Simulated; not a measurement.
# GaAg2: a trial structure relaxed, part 2 of 3

Where does GaAg2 go from the start given, structure listed in a database for this formula (P-62m, No. 189)?

DFT PBE, scalar-relativistic, plane waves, PAW.

**3. The relaxation**

Input file input.yaml:

```yaml
crystal:
  lattice:
    - [7.733150018, 0.0, 0.0]
    - [-3.866575009, 6.6971043669, 0.0]
    - [0.0, 0.0, 2.9120979]
  atoms:
    - { symbol: Ga, position: [0.66666667, 0.33333333, 0.0] }
    - { symbol: Ga, position: [0.33333333, 0.66666667, 0.0] }
    - { symbol: Ga, position: [0.0, 0.0, 0.5] }
    - { symbol: Ag, position: [0.30496361, 0.0, 0.0] }
    - { symbol: Ag, position: [0.69503639, 0.69503639, 0.0] }
    - { symbol: Ag, position: [0.0, 0.30496361, 0.0] }
    - { symbol: Ag, position: [0.0, 0.63812103, 0.5] }
    - { symbol: Ag, position: [0.36187897, 0.36187897, 0.5] }
    - { symbol: Ag, position: [0.63812103, 0.0, 0.5] }
basis:
  ecutwfc: 420
kpoints:
  mp_grid: { grid: [6, 6, 12] }
hamiltonian:
  xc: pbe
scf:
  occupations: { method: gaussian, width: 0.1 }
output:
  forces: true
  stress: true
  eigenvalues: true
relax:
  adjacent_minimum: "off"
  f_tol: 0.01
  max_steps: 80
  cell: { stress_tol: 0.05 }
```

Started as:

```bash
$ dft run input.yaml --threads 1 --pin off --max-ram 2560MiB --backend cpu --events-out ev --progress --plain --runs-dir out
```

What it wrote:

```text
Warning: RAYON_NUM_THREADS=1 ignored (pool sized by the plan → 1); use --threads N
Engine: dft, aarch64-unknown-linux-gnu
Pseudopotentials: kind: paw
Pseudopotential: Ga, paw, valence charge 13, recommended cutoff 420 eV (normal), Ga.paw
Pseudopotential: Ag, paw, valence charge 19, recommended cutoff 420 eV (normal), Ag.paw
Functional definition: PBE
  parameter kappa = 0.804
  parameter beta = 0.06672455060314922
  exchange = pbe_x(kappa = kappa, mu = beta*pi^2/3)
  correlation = pbe_c(beta = beta)
Crystal: 9 atoms, lattice volume = 150.817 Å³
Basis set: ecut = 420 eV, 2943 PW (Γ), exchange–correlation on 108×108×40 points (8 copies of the dense FFT grid, shifted against one another)
Bands: 92, of which v1, the nominal top of the filled ones, is band 77 counted from 1 (76 counted from 0)
Symmetry: 12 space group operations
Space group: P-62m (ITA 189), of the structure as read, at distance tolerance 5.3e-5 Å
k-points: 49 of 432 (time reversal used)
Non-local potential: Ga, projectors of the file, l = 0: 2, l = 1: 2, l = 2: 3, l = 3: 1
Non-local potential: Ag, projectors of the file, l = 0: 3, l = 1: 2, l = 2: 2, l = 3: 1
PAW form: soft (Blöchl's): semilocal exchange-correlation on the pseudo side does not see the compensation charge
PAW one-centre angular grid: Ga, 590 points (default); XC on 64 Gauss nodes
PAW one-centre angular grid: Ag, 590 points (default); XC on 64 Gauss nodes
Initial density: superposition of atomic densities (neutral atoms: chi_scale 0, normalization atom), corrected by the library's trained network
Initial wavefunctions: pseudopotential atomic-orbital guess
Functional: x = pbe(κ = 0.804, μ = 0.2195149727645171), c = pbe(β = 0.06672455060314922)
SCF iter   1: F=—  HF=-56892.729382 eV  |F-HF|=—  |Δ(HF+E_count)|=         —  Δρ=1.82e-3  dr2=3.79e-3  ethr=1.77e-3  ⟨swp⟩=5.1  Hψ=13739  notcnv=0  defer=140
preconditioner: auto → Kerker (q_TF=auto, 2.735 Å⁻¹)  [metal: Δε(μ)=0.014 eV  Ē_g=12.883 eV  σ=0.100 eV  W_gap=0.08  n_scr=56 (ndim 8)  ℏωp=31.0 eV  f_vac=0.000  D(μ)=3.55/eV (n_scr^D=18)]
SCF iter   2: F=—  HF=-56892.732210 eV  |F-HF|=—  |Δ(HF+E_count)|=   2.83e-3  Δρ=1.09e-3  dr2=1.50e-3  ethr=2.48e-6  ⟨swp⟩=2.1  Hψ=7594  notcnv=0  defer=161
SCF iter   3: F=—  HF=-56892.732465 eV  |F-HF|=—  |Δ(HF+E_count)|=   2.56e-4  Δρ=2.85e-4  dr2=1.56e-4  ethr=9.84e-7  ⟨swp⟩=2.0  Hψ=5893  notcnv=0  defer=161
SCF iter   4: F=—  HF=-56892.732444 eV  |F-HF|=—  |Δ(HF+E_count)|=   2.14e-5  Δρ=1.05e-4  dr2=1.06e-5  ethr=1.02e-7  ⟨swp⟩=2.0  Hψ=6674  notcnv=0  defer=161
SCF iter   5: F=—  HF=-56892.732455 eV  |F-HF|=—  |Δ(HF+E_count)|=   1.14e-5  Δρ=4.76e-5  dr2=3.80e-6  ethr=6.92e-9  ⟨swp⟩=2.0  Hψ=6382  notcnv=0  defer=161
SCF iter   6: F=—  HF=-56892.732455 eV  |F-HF|=—  |Δ(HF+E_count)|=   6.96e-7  Δρ=1.48e-5  dr2=4.55e-7  ethr=2.48e-9  ⟨swp⟩=2.0  Hψ=6664  notcnv=0  defer=161
SCF iter   7: F=-56892.732455 eV  HF=-56892.732455 eV  |F-HF|=3.36e-8  |Δ(HF+E_count)|=   1.24e-8  Δρ=5.71e-6  dr2=6.58e-8  ethr=6.54e-11  ⟨swp⟩=9.2  Hψ=18258  notcnv=0
SCF 1 converged in 7 iterations: F = -56892.732455 eV  dr2 = 6.58e-8
relax step   1: F+E_penalty+E_count = -56892.73245467 eV  Δ(F+E_penalty+E_count) = +0.000e0 eV  max|allowed force component| = 2.530e-2 eV/Å  Δτ_max = 0.0000 Å  P = +3.284 GPa  Ω = 150.817 Å³  (7 SCF iters, dr2 threshold 1.00e-7 eV, accepted)
Crystal: 9 atoms, lattice volume = 159.670 Å³
Basis set: ecut = 420 eV, 3075 PW (Γ), exchange–correlation on 108×108×40 points (8 copies of the dense FFT grid, shifted against one another)
Initial density: handed on by an earlier stage of this run
Initial wavefunctions: those handed on with the density
iter 1 solved again at ethr=6.66e-5 eV; its pass at ethr=3.10e-3 eV (dr2=1.02e-1 eV) is discarded
SCF iter   1: F=—  HF=-56892.792071 eV  |F-HF|=—  |Δ(HF+E_count)|=         —  Δρ=6.76e-3  dr2=1.05e-1  ethr=6.66e-5  ⟨swp⟩=2.3  Hψ=20009  notcnv=0
preconditioner: auto → Kerker (q_TF=auto, 2.709 Å⁻¹)  [metal: Δε(μ)=0.023 eV  Ē_g=12.555 eV  σ=0.100 eV  W_gap=0.13  n_scr=56 (ndim 8)  ℏωp=30.1 eV  f_vac=0.000  D(μ)=3.58/eV (n_scr^D=18)]
SCF iter   2: F=—  HF=-56892.767785 eV  |F-HF|=—  |Δ(HF+E_count)|=   2.43e-2  Δρ=2.56e-3  dr2=1.59e-2  ethr=6.66e-5  ⟨swp⟩=2.2  Hψ=5706  notcnv=0
SCF iter   3: F=—  HF=-56892.764346 eV  |F-HF|=—  |Δ(HF+E_count)|=   3.44e-3  Δρ=1.23e-3  dr2=2.69e-3  ethr=1.04e-5  ⟨swp⟩=1.7  Hψ=4927  notcnv=0
SCF iter   4: F=—  HF=-56892.763936 eV  |F-HF|=—  |Δ(HF+E_count)|=   4.10e-4  Δρ=2.12e-4  dr2=5.88e-5  ethr=1.76e-6  ⟨swp⟩=2.4  Hψ=7190  notcnv=0
SCF iter   5: F=—  HF=-56892.763818 eV  |F-HF|=—  |Δ(HF+E_count)|=   1.17e-4  Δρ=1.36e-4  dr2=2.50e-5  ethr=3.84e-8  ⟨swp⟩=2.0  Hψ=7554  notcnv=0
SCF iter   6: F=—  HF=-56892.763803 eV  |F-HF|=—  |Δ(HF+E_count)|=   1.50e-5  Δρ=4.33e-5  dr2=4.01e-6  ethr=1.64e-8  ⟨swp⟩=2.0  Hψ=6944  notcnv=0
SCF iter   7: F=-56892.763802 eV  HF=-56892.763803 eV  |F-HF|=1.58e-7  |Δ(HF+E_count)|=   7.73e-7  Δρ=1.23e-5  dr2=2.62e-7  ethr=5.88e-10  ⟨swp⟩=6.4  Hψ=19607  notcnv=0
SCF 2 converged in 7 iterations: F = -56892.763802 eV  dr2 = 2.62e-7
relax step   2: F+E_penalty+E_count = -56892.76380243 eV  Δ(F+E_penalty+E_count) = -3.135e-2 eV  max|allowed force component| = 4.518e-3 eV/Å  Δτ_max = 0.0034 Å  P = -1.664 GPa  Ω = 159.670 Å³  energy of the carried Pulay correction = -3.585e-3 eV  (7 SCF iters, dr2 threshold 9.00e-7 eV, accepted)
Crystal: 9 atoms, lattice volume = 156.551 Å³
Basis set: ecut = 420 eV, 3015 PW (Γ), exchange–correlation on 108×108×40 points (8 copies of the dense FFT grid, shifted against one another)
iter 1 solved again at ethr=8.03e-6 eV; its pass at ethr=3.10e-3 eV (dr2=1.23e-2 eV) is discarded
SCF iter   1: F=—  HF=-56892.787494 eV  |F-HF|=—  |Δ(HF+E_count)|=         —  Δρ=2.27e-3  dr2=1.13e-2  ethr=8.03e-6  ⟨swp⟩=2.0  Hψ=21474  notcnv=0
preconditioner: auto → Kerker (q_TF=auto, 2.718 Å⁻¹)  [metal: Δε(μ)=0.030 eV  Ē_g=12.620 eV  σ=0.100 eV  W_gap=0.17  n_scr=56 (ndim 8)  ℏωp=30.4 eV  f_vac=0.000  D(μ)=3.75/eV (n_scr^D=18)]
SCF iter   2: F=—  HF=-56892.784901 eV  |F-HF|=—  |Δ(HF+E_count)|=   2.59e-3  Δρ=8.47e-4  dr2=1.64e-3  ethr=7.41e-6  ⟨swp⟩=2.3  Hψ=5801  notcnv=0
SCF iter   3: F=—  HF=-56892.784540 eV  |F-HF|=—  |Δ(HF+E_count)|=   3.60e-4  Δρ=4.09e-4  dr2=2.83e-4  ethr=1.07e-6  ⟨swp⟩=1.7  Hψ=4981  notcnv=0
SCF iter   4: F=—  HF=-56892.784468 eV  |F-HF|=—  |Δ(HF+E_count)|=   7.17e-5  Δρ=9.66e-5  dr2=9.65e-6  ethr=1.85e-7  ⟨swp⟩=2.0  Hψ=7084  notcnv=0
SCF iter   5: F=—  HF=-56892.784458 eV  |F-HF|=—  |Δ(HF+E_count)|=   1.03e-5  Δρ=4.72e-5  dr2=3.10e-6  ethr=6.31e-9  ⟨swp⟩=2.0  Hψ=7240  notcnv=0
SCF iter   6: F=-56892.784458 eV  HF=-56892.784458 eV  |F-HF|=1.82e-7  |Δ(HF+E_count)|=   2.44e-7  Δρ=1.27e-5  dr2=3.79e-7  ethr=5.88e-10  ⟨swp⟩=3.5  Hψ=16820  notcnv=0
SCF 3 converged in 6 iterations: F = -56892.784458 eV  dr2 = 3.79e-7
relax step   3: F+E_penalty+E_count = -56892.78445774 eV  Δ(F+E_penalty+E_count) = -2.066e-2 eV  max|allowed force component| = 2.793e-3 eV/Å  Δτ_max = 0.0024 Å  P = -0.140 GPa  Ω = 156.551 Å³  energy of the carried Pulay correction = -2.345e-3 eV  (6 SCF iters, dr2 threshold 9.00e-7 eV, accepted)
[... 8 lines left out ...]
relax step   4: F+E_penalty+E_count = -56892.78549954 eV  Δ(F+E_penalty+E_count) = -1.042e-3 eV  max|allowed force component| = 3.174e-3 eV/Å  Δτ_max = 0.0014 Å  P = -0.005 GPa  Ω = 156.286 Å³  energy of the carried Pulay correction = -2.239e-3 eV  (4 SCF iters, dr2 threshold 3.66e-7 eV, accepted)
[... 11 lines left out ...]
relax step   5: F+E_penalty+E_count = -56892.78600878 eV  Δ(F+E_penalty+E_count) = -5.092e-4 eV  max|allowed force component| = 5.137e-3 eV/Å  Δτ_max = 0.0007 Å  P = +0.036 GPa  Ω = 156.206 Å³  energy of the carried Pulay correction = -2.206e-3 eV  (6 SCF iters, dr2 threshold 5.37e-8 eV, accepted)
[... 12 lines left out ...]
relax step   6: F+E_penalty+E_count = -56892.78607192 eV  Δ(F+E_penalty+E_count) = -6.314e-5 eV  max|allowed force component| = 5.282e-4 eV/Å  Δτ_max = 0.0031 Å  P = +0.000 GPa  Ω = 156.278 Å³  energy of the carried Pulay correction = -2.236e-3 eV  (7 SCF iters, dr2 threshold 7.19e-9 eV, accepted)
Initial wavefunctions: pseudopotential atomic-orbital guess (no wavefunctions were taken with the density)
iter 1 solved again at ethr=6.73e-9 eV; its pass at ethr=3.10e-3 eV (dr2=1.03e-5 eV) is discarded
SCF iter   1: F=—  HF=-56892.787166 eV  |F-HF|=—  |Δ(HF+E_count)|=         —  Δρ=4.05e-4  dr2=7.43e-6  ethr=6.73e-9  ⟨swp⟩=3.6  Hψ=27228  notcnv=0
SCF iter   2: F=—  HF=-56892.787855 eV  |F-HF|=—  |Δ(HF+E_count)|=   6.88e-4  Δρ=2.07e-4  dr2=2.40e-6  ethr=4.85e-9  ⟨swp⟩=2.0  Hψ=5243  notcnv=0
SCF iter   3: F=—  HF=-56892.788093 eV  |F-HF|=—  |Δ(HF+E_count)|=   2.38e-4  Δρ=3.43e-5  dr2=6.80e-8  ethr=1.57e-9  ⟨swp⟩=2.0  Hψ=6746  notcnv=0
SCF iter   4: F=—  HF=-56892.788099 eV  |F-HF|=—  |Δ(HF+E_count)|=   6.43e-6  Δρ=4.13e-6  dr2=1.58e-8  ethr=4.45e-11  ⟨swp⟩=2.0  Hψ=7085  notcnv=0
SCF iter   5: F=—  HF=-56892.788099 eV  |F-HF|=—  |Δ(HF+E_count)|=   4.71e-9  Δρ=1.89e-6  dr2=2.38e-9  ethr=1.03e-11  ⟨swp⟩=2.0  Hψ=6458  notcnv=0
SCF iter   6: F=—  HF=-56892.788099 eV  |F-HF|=—  |Δ(HF+E_count)|=   1.33e-8  Δρ=3.95e-7  dr2=9.87e-11  ethr=1.55e-12  ⟨swp⟩=2.0  Hψ=7051  notcnv=0
SCF iter   7: F=-56892.788099 eV  HF=-56892.788099 eV  |F-HF|=7.28e-12  |Δ(HF+E_count)|=  4.51e-10  Δρ=4.51e-8  dr2=4.15e-12  ethr=1.00e-12  ⟨swp⟩=4.3  Hψ=13099  notcnv=0
SCF 7 converged in 7 iterations: F = -56892.788099 eV  dr2 = 4.15e-12
relax step   7: F+E_penalty+E_count = -56892.78809915 eV  Δ(F+E_penalty+E_count) = -2.027e-3 eV  max|allowed force component| = 5.605e-4 eV/Å  Δτ_max = 0.0000 Å  P = -0.012 GPa  Ω = 156.278 Å³  stress off target by 1.28e-2 GPa  SCF on the basis re-selected at this cell (its energy is not comparable with the rows above)  (7 SCF iters)
basis re-selected at this cell: Δ(F+E_penalty+E_count) = -2.027e-3 eV, ΔP = -0.013 GPa vs the last step (what re-selecting the basis moved, of the pressure what is left beyond the Pulay correction that the steps carried, after the strain that the cell walked since its last selection, with what the two solves' SCF thresholds leave and, on support functions, any second-order correction that the steps lacked; it is no measure of the basis error at this ecutwfc). This SCF's stress stands 1.28e-2 GPa from its target on what of the cell is left free (relax.cell.stress_tol is 5.00e-2 GPa) and its largest allowed force component is 5.61e-4 eV/Å (relax.f_tol is 1.00e-2 eV/Å): within both
SCF converged after 7 iterations
Free energy (F): -56892.788099 eV
Harris-Foulkes:  -56892.788099 eV  (|F-HF|=7.28e-12)
Internal energy: -56892.767909 eV  (E = F + TS)
E sigma→0 (E₀):  -56892.778004 eV
Entropy (-TS):   -0.020190 eV (-2.243 meV/atom)
Fermi energy:    15.300845 eV
--- Per-component energies (eV) ---
  E_band       = -1603.334076
  E_kinetic    = 3504.992588
  E_local      = -18976.240810  (includes V_loc(G=0)·N_el)
  E_nonlocal   = 1748.678612
  E_hartree    = 8697.298620
  E_xc         = -1316.617209
  E_vxc        = -1583.430926  (∫ρ·V_xc dr)
  E_paw        = -29372.246158  (= ΣΔE_a)
  E_vpaw       = -3691.932481  (= ΣTr[D̂ρ^β])
  E_aug_tail   = 0.001590  (compensation charges beyond the density's cutoff)
  E_ewald      = -21178.635142
  E_smearing   = -0.020190  (= −TS)
  E_closure    = -0.000000  (closes the sum)
  Σ components = -56892.788099   (vs F -56892.788099, Δ=0.00e0)
--- Forces (eV/Å), atoms counted from 1 ---
  atom   1  Ga    -0.00000000     0.00000000     0.00000000
  atom   2  Ga    -0.00000000     0.00000000     0.00000000
  atom   3  Ga     0.00000000    -0.00000000    -0.00000000
  atom   4  Ag     0.00056054    -0.00000000     0.00000000
  atom   5  Ag    -0.00028027    -0.00048544     0.00000000
  atom   6  Ag    -0.00028027     0.00048544    -0.00000000
  atom   7  Ag    -0.00013617     0.00023585    -0.00000000
  atom   8  Ag    -0.00013617    -0.00023585     0.00000000
  atom   9  Ag     0.00027233     0.00000000     0.00000000
  max |Σ_I F_I| component: 6.88e-17 eV/Å
--- Stress (GPa, compression-positive) ---
       -0.012800       0.000000       0.000000
       -0.000000      -0.012800      -0.000000
        0.000000      -0.000000      -0.010444
  P = ⅓ Tr σ = -0.0120 GPa (-0.120 kbar)
--- Band table (eV; the first three rows and the last of 49) ---
  k-point 0: bands = ["-77.2788", "-77.2786", "-77.2786", "-77.1840", "-77.1840", "-77.1838", "-40.7813", "-40.7756", "-40.7756", "-40.7653", "-40.7596", "-40.7596", "-40.6894", "-40.6872", "-40.6872", "-40.6684", "-40.6684", "-40.6604", "-40.6517", "-40.6517", "-40.6487", "-40.6106", "-40.6106", "-40.6084", "0.0080", "0.0167", "0.0208", "0.1669", "0.1669", "0.1782", "0.1782", "0.1847", "0.1847", "0.2149", "0.2149", "0.2307", "0.2307", "0.2323", "0.2323", "5.4348", "6.8577", "6.9653", "9.0247", "9.0247", "9.0278", "9.0611", "9.0611", "9.4047", "9.4047", "9.9074", "9.9567", "9.9567", "10.1202", "10.1202", "10.2643", "10.2643", "10.3689", "10.4047", "10.4557", "10.4994", "10.5704", "10.5704", "10.8907", "10.8907", "10.9540", "10.9540", "10.9796", "10.9796", "11.0558", "11.0558", "11.0880", "11.1685", "11.3897", "11.3897", "11.4940", "11.4995", "15.9723", "17.2641", "17.2641", "18.0166", "18.0166", "20.0757", "20.9831", "21.3036", "21.3036", "21.4623", "21.5158", "21.5158", "22.5607", "24.5730", "24.6601", "27.0893"]
  k-point 1: bands = ["-77.2785", "-77.2783", "-77.2783", "-77.1837", "-77.1837", "-77.1835", "-40.7804", "-40.7750", "-40.7750", "-40.7643", "-40.7592", "-40.7592", "-40.6943", "-40.6936", "-40.6936", "-40.6671", "-40.6671", "-40.6605", "-40.6512", "-40.6512", "-40.6488", "-40.6153", "-40.6153", "-40.6136", "0.0256", "0.0337", "0.0379", "0.1681", "0.1681", "0.1796", "0.1796", "0.1855", "0.1855", "0.2066", "0.2066", "0.2228", "0.2228", "0.2239", "0.2239", "5.5601", "6.9449", "7.0471", "9.1225", "9.1515", "9.1515", "9.1852", "9.1852", "9.4036", "9.4036", "9.9241", "9.9241", "10.0196", "10.0716", "10.0716", "10.1841", "10.1841", "10.3000", "10.3432", "10.3568", "10.4133", "10.5636", "10.5636", "10.6783", "10.6783", "10.7484", "10.7484", "11.0878", "11.1569", "11.2930", "11.2930", "11.3640", "11.3640", "11.4089", "11.4089", "11.5862", "11.6032", "16.0532", "17.3447", "17.3447", "18.2314", "18.2314", "20.0955", "21.1584", "21.2750", "21.3715", "21.3715", "21.5704", "21.5704", "21.7811", "23.0511", "23.1068", "27.0552"]
  k-point 2: bands = ["-77.2776", "-77.2774", "-77.2774", "-77.1828", "-77.1828", "-77.1826", "-40.7778", "-40.7736", "-40.7736", "-40.7615", "-40.7580", "-40.7580", "-40.7092", "-40.7092", "-40.7077", "-40.6652", "-40.6652", "-40.6610", "-40.6500", "-40.6500", "-40.6490", "-40.6283", "-40.6283", "-40.6278", "0.0732", "0.0801", "0.0845", "0.1713", "0.1713", "0.1816", "0.1816", "0.1842", "0.1842", "0.1891", "0.1891", "0.2011", "0.2011", "0.2016", "0.2016", "5.9306", "7.2004", "7.2862", "9.3303", "9.3303", "9.3791", "9.4727", "9.4727", "9.5671", "9.5671", "9.7958", "9.7958", "9.9100", "9.9100", "10.0435", "10.0435", "10.1123", "10.1527", "10.1736", "10.2320", "10.3448", "10.4863", "10.4863", "10.6244", "10.6244", "10.7543", "10.7543", "11.0656", "11.1126", "11.2878", "11.2878", "11.7827", "11.7827", "11.8149", "11.8512", "11.8543", "11.8543", "16.3036", "17.5820", "17.5820", "18.8272", "18.8272", "19.0456", "20.6094", "20.8579", "20.8810", "21.5645", "21.5645", "21.6677", "21.7165", "21.7165", "22.0372", "24.8583"]
  k-point 48: bands = ["-77.2738", "-77.2738", "-77.2738", "-77.1791", "-77.1791", "-77.1791", "-40.7706", "-40.7683", "-40.7683", "-40.7667", "-40.7654", "-40.7654", "-40.7538", "-40.7538", "-40.7494", "-40.6819", "-40.6797", "-40.6797", "-40.6631", "-40.6611", "-40.6611", "-40.6491", "-40.6491", "-40.6458", "0.0928", "0.0928", "0.1098", "0.1126", "0.1126", "0.1154", "0.1846", "0.1846", "0.1963", "0.1985", "0.1985", "0.2007", "0.2629", "0.2679", "0.2679", "8.2935", "8.4016", "8.4016", "8.9615", "9.0156", "9.0156", "9.3489", "9.3585", "9.3585", "9.4804", "9.4804", "9.4946", "10.1053", "10.3393", "10.3393", "10.3454", "10.3454", "10.5526", "10.5817", "10.6947", "10.6947", "10.7409", "10.7409", "10.9822", "11.1494", "11.1544", "11.1544", "11.1567", "11.1884", "11.1884", "12.4477", "12.4477", "12.5124", "13.1310", "13.2070", "13.2070", "15.9188", "16.4148", "16.4148", "16.4597", "16.4597", "17.3446", "18.7711", "20.0159", "20.0159", "20.2090", "20.2090", "20.3121", "20.3121", "20.3718", "20.3836", "20.4499", "20.4499"]
--- Relaxed structure (6 steps of the walk, 6 accepted, 1 SCFs on fresh bases) ---
  F+E_penalty+E_count = -56892.78809915 eV   max|allowed force component| = 5.605e-4 eV/Å   (the final SCF, on the basis selected at the relaxed cell)
  cell:  # Å, volume = 156.2782 Å³
    - [7.862837202981006, 3.38552766916563e-33, -3.3575952552995074e-33]
    - [-3.931418601490503, 6.809416763602932, 2.364781900012127e-18]
    - [-1.2643807593571301e-33, 1.0282767040390983e-18, 2.9188325264521002]
  atoms:
    - { symbol: Ga, position: [0.6666666666666666, 0.3333333333333333, -4.81482486096809e-35] }
    - { symbol: Ga, position: [0.3333333333333333, 0.6666666666666666, -8.666684749742561e-34] }
    - { symbol: Ga, position: [-2.3287421968081144e-20, -2.788125990793738e-20, 0.5] }
    - { symbol: Ag, position: [0.30513550442699405, -2.7881259907936745e-20, 8.999286025762878e-34] }
    - { symbol: Ag, position: [0.6948644955730059, 0.694864495573006, -7.314790157653357e-21] }
    - { symbol: Ag, position: [-5.551115123125783e-17, 0.30513550442699394, 7.31479015765196e-21] }
    - { symbol: Ag, position: [1.1098455045159692e-16, 0.6385436629001214, 0.5] }
    - { symbol: Ag, position: [0.36145633709987857, 0.3614563370998786, 0.5] }
    - { symbol: Ag, position: [0.6385436629001212, -2.788125990793705e-20, 0.5] }
```

Wall time 10 min (1 thread of Arm Neoverse V2, shared host); peak memory 0.77 GiB.

Step by step:

| step | energy from step 1 (eV/cell) | largest force component (eV/Å) | pressure (GPa) | volume (Å³) |
| --- | --- | --- | --- | --- |
| 1 | 0.0000 | 0.0253 | 3.28 | 150.82 |
| 2 | -0.0313 | 0.0045 | -1.66 | 159.67 |
| 3 | -0.0520 | 0.0028 | -0.14 | 156.55 |
| 4 | -0.0530 | 0.0032 | -0.01 | 156.29 |
| 5 | -0.0536 | 0.0051 | 0.04 | 156.21 |
| 6 | -0.0536 | 0.0005 | 0.00 | 156.28 |
| 7 | -0.0556 | 0.0006 | -0.01 | 156.28 |

Step 1 is the start. Step 7 repeats the geometry before it on a plane-wave basis chosen anew for that cell, so its energy need not be comparable with the rows above.

|  | before | after | change |
| --- | --- | --- | --- |
| a (Å) | 7.733 | 7.863 | +1.7 % |
| b (Å) | 7.733 | 7.863 | +1.7 % |
| c (Å) | 2.912 | 2.919 | +0.2 % |
| volume (Å³/atom) | 16.76 | 17.36 | +3.6 % |
| shortest distance (Å) | 2.694 | 2.739 | +1.6 % |
| space group (0.01 Å) | P-62m | P-62m | same |

The run keeps the 12 symmetry operations of the start, so it could not have lowered the symmetry.

[end of part 2 of 3]
